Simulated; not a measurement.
**P: a strain scan**

The task, for P: see how energy and stress answer to the strain pattern (1, 0, 0, 0, 0, 0).

Program: an electronic-structure code. Level of theory: DFT PBEsol+D3(BJ), scalar-relativistic, plane waves, PAW. These are calculated values, not measurements.

2 further runs of the same task are left out: 2 set aside as unsound or not needed. Runs told in other sessions of the task aren't counted.

## Step 1: The structure to begin with

The structure is orthorhombic, space group Imma (No. 74). The conventional cell has a = 3.391 Å, b = 4.793 Å, c = 3.392 Å, α = 90.00°, β = 90.00°, γ = 90.00°. P (site symmetry mm2) is surrounded by 6 P at 2.32 to 2.48 Å.

Structure file:

```cif
data_structure
_symmetry_space_group_name_H-M 'Imma'
_symmetry_Int_Tables_number 74
_cell_length_a 3.3913
_cell_length_b 4.7931
_cell_length_c 3.3923
_cell_angle_alpha 90.000
_cell_angle_beta 90.000
_cell_angle_gamma 90.000
_cell_volume 55.14
loop_
_atom_site_label
_atom_site_type_symbol
_atom_site_symmetry_multiplicity
_atom_site_Wyckoff_symbol
_atom_site_fract_x
_atom_site_fract_y
_atom_site_fract_z
_atom_site_occupancy
P1 P 4 e 0.00000 0.75000 0.01739 1
```

It goes back to an entry of the Materials Project, which need not be the stable form.

It is the result of an earlier relaxation at this level (volume 13.79 Å³/atom; gap on the mesh: none (metal)).

## Step 2: Zero of energy

The reference gives a free energy of -1480.9409 eV, pressure 0.08 GPa, largest force 0.001 eV/Å and gap on the mesh none (metal). It was computed beforehand with the settings of the runs below.

## Step 3: Next: a strain scan

The cell is strained by ε times the Voigt pattern (1, 0, 0, 0, 0, 0) (xx, yy, zz, yz, xz, xy; engineering shear), with fractional coordinates fixed (clamped ions). The stress on the pattern is the sum of the stress components weighted by it, tension positive.

## Step 4: At ε = -0.0600

input.yaml reads:

```yaml
crystal:
  lattice:
    - [-1.5938958124, 2.3965741429, 1.6961715622]
    - [1.5938958124, -2.3965741429, 1.6961715622]
    - [1.5938958124, 2.3965741429, -1.6961715622]
  atoms:
    - { symbol: P, position: [0.76738668, 0.01738668, 0.75] }
    - { symbol: P, position: [0.23261332, 0.98261332, 0.25] }
basis:
  ecutwfc: 420
kpoints:
  mp_grid: { grid: [24, 24, 24] }
hamiltonian:
  xc: pbesol
  dispersion: d3bj
scf:
  occupations: { method: gaussian, width: 0.15 }
output:
  forces: true
  stress: true
  eigenvalues: true
```

Run with:

```console
dft run input.yaml --threads 1 --pin off --max-ram 2560MiB --backend cpu --events-out ev --progress --plain --runs-dir out
```

What it wrote (excerpt; [...] marks lines left out):

```text
Warning: RAYON_NUM_THREADS=1 ignored (pool sized by the plan → 1); use --threads N
[...]
Pseudopotentials: kind: paw
Pseudopotential: P, paw, valence charge 5, recommended cutoff 420 eV (normal), P.paw
Functional definition: PBEsol
[...]
Crystal: 2 atoms, lattice volume = 25.917 Å³
Basis set: ecut = 420 eV, 521 PW (Γ), exchange–correlation on 48×48×48 points (8 copies of the dense FFT grid, shifted against one another)
Bands: 9, of which v1, the nominal top of the filled ones, is band 5 counted from 1 (4 counted from 0)
Symmetry: 8 space group operations
Space group: Imma (ITA 74), of the structure as read, at distance tolerance 3.0e-5 Å
k-points: 1963 of 13824
[...]
SCF iter   1: F=—  HF=-1480.848188 eV  |F-HF|=—  |Δ(HF+E_count)|=         —  Δρ=2.88e-3  dr2=9.72e-4  ethr=1.77e-3  ⟨swp⟩=5.5  Hψ=138440  notcnv=0
[...]
SCF iter   6: F=-1480.848086 eV  HF=-1480.848086 eV  |F-HF|=7.59e-9  |Δ(HF+E_count)|=   1.12e-8  Δρ=6.40e-6  dr2=1.11e-8  ethr=4.27e-10  ⟨swp⟩=3.1  Hψ=73146  notcnv=0
[...]
SCF converged after 6 iterations
Free energy (F): -1480.848086 eV
[...]
E sigma→0 (E₀):  -1480.844903 eV
Entropy (-TS):   -0.006366 eV (-3.183 meV/atom)
Fermi energy:    12.983549 eV
[...]
--- Forces (eV/Å), atoms counted from 1 ---
  atom   1  P      0.00000000     0.00000000    -0.26287722
  atom   2  P      0.00000000     0.00000000     0.26287722
[...]
--- Stress (GPa, compression-positive) ---
       18.575245       0.000000       0.000000
        0.000000       2.668743       0.000000
        0.000000       0.000000       9.158033
  P = ⅓ Tr σ = 10.1340 GPa (101.340 kbar)
--- Band table (eV; the first three rows and the last of 1963) ---
  k-point 0: bands = ["-4.9173", "9.7814", "10.8922", "11.0084", "12.4787", "16.1584", "16.6836", "17.8354", "18.0661"]
[...]
```

Wall time 13 s (1 thread of Intel Xeon 6975P-C (Granite Rapids), shared host); peak memory 0.77 GiB.

## Step 5: At ε = 0.0450

Edit input.yaml of step 4 so:

```diff
@@ -2,5 +2,5 @@
   lattice:
-    - [-1.5938958124, 2.3965741429, 1.6961715622]
-    - [1.5938958124, -2.3965741429, 1.6961715622]
-    - [1.5938958124, 2.3965741429, -1.6961715622]
+    - [-1.7719373659, 2.3965741429, 1.6961715622]
+    - [1.7719373659, -2.3965741429, 1.6961715622]
+    - [1.7719373659, 2.3965741429, -1.6961715622]
   atoms:
```

Run with:

```console
dft run input.yaml --threads 1 --pin off --max-ram 2560MiB --backend cpu --events-out ev --progress --plain --runs-dir out
```

What it wrote (excerpt; [...] marks lines left out):

```text
[...]
SCF converged after 6 iterations
Free energy (F): -1480.899053 eV
[...]
E sigma→0 (E₀):  -1480.896173 eV
Entropy (-TS):   -0.005761 eV (-2.881 meV/atom)
Fermi energy:    11.238940 eV
[...]
--- Forces (eV/Å), atoms counted from 1 ---
  atom   1  P      0.00000000     0.00000000     0.10214291
  atom   2  P      0.00000000     0.00000000    -0.10214291
[...]
--- Stress (GPa, compression-positive) ---
      -10.127340       0.000000       0.000000
        0.000000      -1.853168       0.000000
        0.000000       0.000000      -3.870886
  P = ⅓ Tr σ = -5.2838 GPa (-52.838 kbar)
--- Band table (eV; the first three rows and the last of 1963) ---
  k-point 0: bands = ["-5.5084", "8.6517", "8.6577", "9.5082", "9.5854", "15.0825", "15.1767", "15.5376", "16.0653"]
[...]
```

Wall time 15 s (1 thread of Intel Xeon 6975P-C (Granite Rapids), shared host); peak memory 0.82 GiB.

## Step 6: Point ε = -0.0300

Edit input.yaml of step 5 so:

```diff
@@ -2,5 +2,5 @@
   lattice:
-    - [-1.7719373659, 2.3965741429, 1.6961715622]
-    - [1.7719373659, -2.3965741429, 1.6961715622]
-    - [1.7719373659, 2.3965741429, -1.6961715622]
+    - [-1.6447648277, 2.3965741429, 1.6961715622]
+    - [1.6447648277, -2.3965741429, 1.6961715622]
+    - [1.6447648277, 2.3965741429, -1.6961715622]
   atoms:
@@ -21 +21,5 @@
   eigenvalues: true
+  write_density: true
+  write_potential: true
+  elf: true
+  volumetric_format: npy
```

Run with:

```console
dft run input.yaml --threads 1 --pin off --max-ram 2560MiB --backend cpu --events-out ev --progress --plain --runs-dir out
```

What it wrote (excerpt; [...] marks lines left out):

```text
Warning: RAYON_NUM_THREADS=1 ignored (pool sized by the plan → 1); use --threads N
[...]
[... 3 set-up lines as earlier in the session ...]
[...]
Crystal: 2 atoms, lattice volume = 26.744 Å³
Basis set: ecut = 420 eV, 533 PW (Γ), exchange–correlation on 48×48×48 points (8 copies of the dense FFT grid, shifted against one another)
Bands: 9, of which v1, the nominal top of the filled ones, is band 5 counted from 1 (4 counted from 0)
[... 2 set-up lines as earlier in the session ...]
k-points: 1963 of 13824
[...]
SCF iter   1: F=—  HF=-1480.918739 eV  |F-HF|=—  |Δ(HF+E_count)|=         —  Δρ=2.28e-3  dr2=5.81e-4  ethr=1.77e-3  ⟨swp⟩=5.7  Hψ=139946  notcnv=0
[...]
SCF iter   6: F=-1480.918648 eV  HF=-1480.918648 eV  |F-HF|=4.72e-9  |Δ(HF+E_count)|=   1.31e-8  Δρ=5.03e-6  dr2=6.96e-9  ethr=4.35e-10  ⟨swp⟩=6.1  Hψ=112881  notcnv=0
[...]
SCF converged after 6 iterations
Free energy (F): -1480.918648 eV
[...]
E sigma→0 (E₀):  -1480.915846 eV
Entropy (-TS):   -0.005604 eV (-2.802 meV/atom)
Fermi energy:    12.475913 eV
[...]
--- Forces (eV/Å), atoms counted from 1 ---
  atom   1  P      0.00000000    -0.00000000    -0.10342897
  atom   2  P     -0.00000000     0.00000000     0.10342897
[...]
--- Stress (GPa, compression-positive) ---
        8.808812       0.000000       0.000000
        0.000000       1.192130      -0.000000
        0.000000      -0.000000       4.082047
  P = ⅓ Tr σ = 4.6943 GPa (46.943 kbar)
--- Band table (eV; the first three rows and the last of 1963) ---
  k-point 0: bands = ["-5.0943", "9.7011", "10.1561", "10.3153", "11.6910", "15.9700", "16.1882", "16.9829", "17.8371"]
[...]
```

Wall time 19 s (1 thread of Intel Xeon 6975P-C (Granite Rapids), shared host); peak memory 0.76 GiB.

The maps below are laid out on this run's own conventional cell (a, b, c = 3.290, 4.793, 3.392 Å).

Density in a lattice plane of the grid's cell (edges 3.29 and 3.39 Å, at 0.250 of the third edge), which holds P.

Ten even steps from '0' (0.04 e/Å³) to '9' (0.78 e/Å³):
```
012578864322222346887521
235799865433233456899753
567999876544444567899976
789999887666666678899998
788888888888788888888888
666678899998789999887666
444567899976567999876544
233456899753235799865433
222346887521012578864322
112345787520002578754321
122345788642124688754322
222345788865556888754322
333345678988788987654333
444555677888888877655544
666666666666666666666666
888877655544444555677888
788987654333333345678988
556888754322222345788865
124688754322122345788642
002578754321112345787520
```
Columns run along the first of these edges and rows up along the second, over one cell in 24 and 20 even steps from the bottom left corner. Atoms in the plane (fractional): P at (0.50, 0.52), P at (0.00, 0.98).

ELF in the same plane.

Ten even steps from '0' (0.00) to '9' (0.87):
```
000257876432223467875200
002579987644344678997520
235899998765556789999853
567999999877677899999976
778999999987778999999987
677899999976567999999877
556789999853235899998765
344678997520002579987644
223467875200000257876432
112467874100000147876421
112457886310001367875421
223467888742124688876432
445567899976667999876554
667778899998889999887776
888888888888888888888888
889999887776667778899998
667999876554445567899976
124788876432223467888642
001368875421112457876310
000147876421112467874100
```
Columns run along the first of these edges and rows up along the second, over one cell in 24 and 20 even steps from the bottom left corner. Atoms in the plane (fractional): P at (0.50, 0.52), P at (0.00, 0.98).

Both are smooth fields of the valence electrons: close to the nuclei they are not physical.

Outside the cores ELF peaks at 0.88 on the P–P line, 0.8 Å from P.

## Step 7: At ε = 0.0150

input.yaml reads:

```yaml
crystal:
  lattice:
    - [-1.7210683506, 2.3965741429, 1.6961715622]
    - [1.7210683506, -2.3965741429, 1.6961715622]
    - [1.7210683506, 2.3965741429, -1.6961715622]
  atoms:
    - { symbol: P, position: [0.76738668, 0.01738668, 0.75] }
    - { symbol: P, position: [0.23261332, 0.98261332, 0.25] }
basis:
  ecutwfc: 420
kpoints:
  mp_grid: { grid: [24, 24, 24] }
hamiltonian:
  xc: pbesol
  dispersion: d3bj
scf:
  occupations: { method: gaussian, width: 0.15 }
output:
  forces: true
  stress: true
  eigenvalues: true
```

Run with:

```console
dft run input.yaml --threads 1 --pin off --max-ram 2560MiB --backend cpu --events-out ev --progress --plain --runs-dir out
```

What it wrote (excerpt; [...] marks lines left out):

```text
Warning: RAYON_NUM_THREADS=1 ignored (pool sized by the plan → 1); use --threads N
[...]
[... 3 set-up lines as earlier in the session ...]
[...]
Crystal: 2 atoms, lattice volume = 27.985 Å³
Basis set: ecut = 420 eV, 537 PW (Γ), exchange–correlation on 48×48×48 points (8 copies of the dense FFT grid, shifted against one another)
Bands: 9, of which v1, the nominal top of the filled ones, is band 5 counted from 1 (4 counted from 0)
[... 2 set-up lines as earlier in the session ...]
k-points: 1963 of 13824
[...]
SCF iter   1: F=—  HF=-1480.935927 eV  |F-HF|=—  |Δ(HF+E_count)|=         —  Δρ=1.75e-3  dr2=4.10e-4  ethr=1.77e-3  ⟨swp⟩=5.8  Hψ=141727  notcnv=0
[...]
SCF iter   6: F=-1480.935761 eV  HF=-1480.935761 eV  |F-HF|=4.07e-9  |Δ(HF+E_count)|=   2.08e-8  Δρ=4.64e-6  dr2=6.07e-9  ethr=6.31e-10  ⟨swp⟩=3.4  Hψ=91041  notcnv=0
[...]
SCF converged after 6 iterations
Free energy (F): -1480.935761 eV
[...]
E sigma→0 (E₀):  -1480.932974 eV
Entropy (-TS):   -0.005574 eV (-2.787 meV/atom)
Fermi energy:    11.724924 eV
[...]
--- Forces (eV/Å), atoms counted from 1 ---
  atom   1  P      0.00000000     0.00000000     0.03842382
  atom   2  P      0.00000000     0.00000000    -0.03842382
[...]
--- Stress (GPa, compression-positive) ---
       -3.876116       0.000000       0.000000
        0.000000      -0.277082       0.000000
        0.000000       0.000000      -1.664036
  P = ⅓ Tr σ = -1.9391 GPa (-19.391 kbar)
--- Band table (eV; the first three rows and the last of 1963) ---
  k-point 0: bands = ["-5.3477", "9.2011", "9.3060", "9.5832", "10.4270", "15.5605", "15.7046", "15.8493", "16.7755"]
[...]
```

Wall time 15 s (1 thread of Intel Xeon 6975P-C (Granite Rapids), shared host); peak memory 0.8 GiB.

## Step 8: All points together

Collected from the runs (energy zero: the undisturbed cell):

```tsv
ε	ΔE (meV/atom)	stress on the pattern (GPa)	pressure (GPa)
-0.0600	46.4	-18.58	10.1
-0.0300	11.1	-8.81	4.7
0.0000	0.0	-0.01	0.1
0.0150	2.6	3.88	-1.9
0.0450	20.9	10.13	-5.3
```

## Step 9: Results

| quantity | value |
| --- | --- |
| slope of the stress at ε = 0, from the points at -0.0300, 0 and 0.0150 | 271 GPa |

What this shows: The slope of the stress at zero strain, 271 GPa, estimates C11 with clamped ions in this Cartesian frame; letting the atoms relax could not make it stiffer. The step is wide, so higher orders mix in. The undisturbed cell stays the lowest of the sampled points.
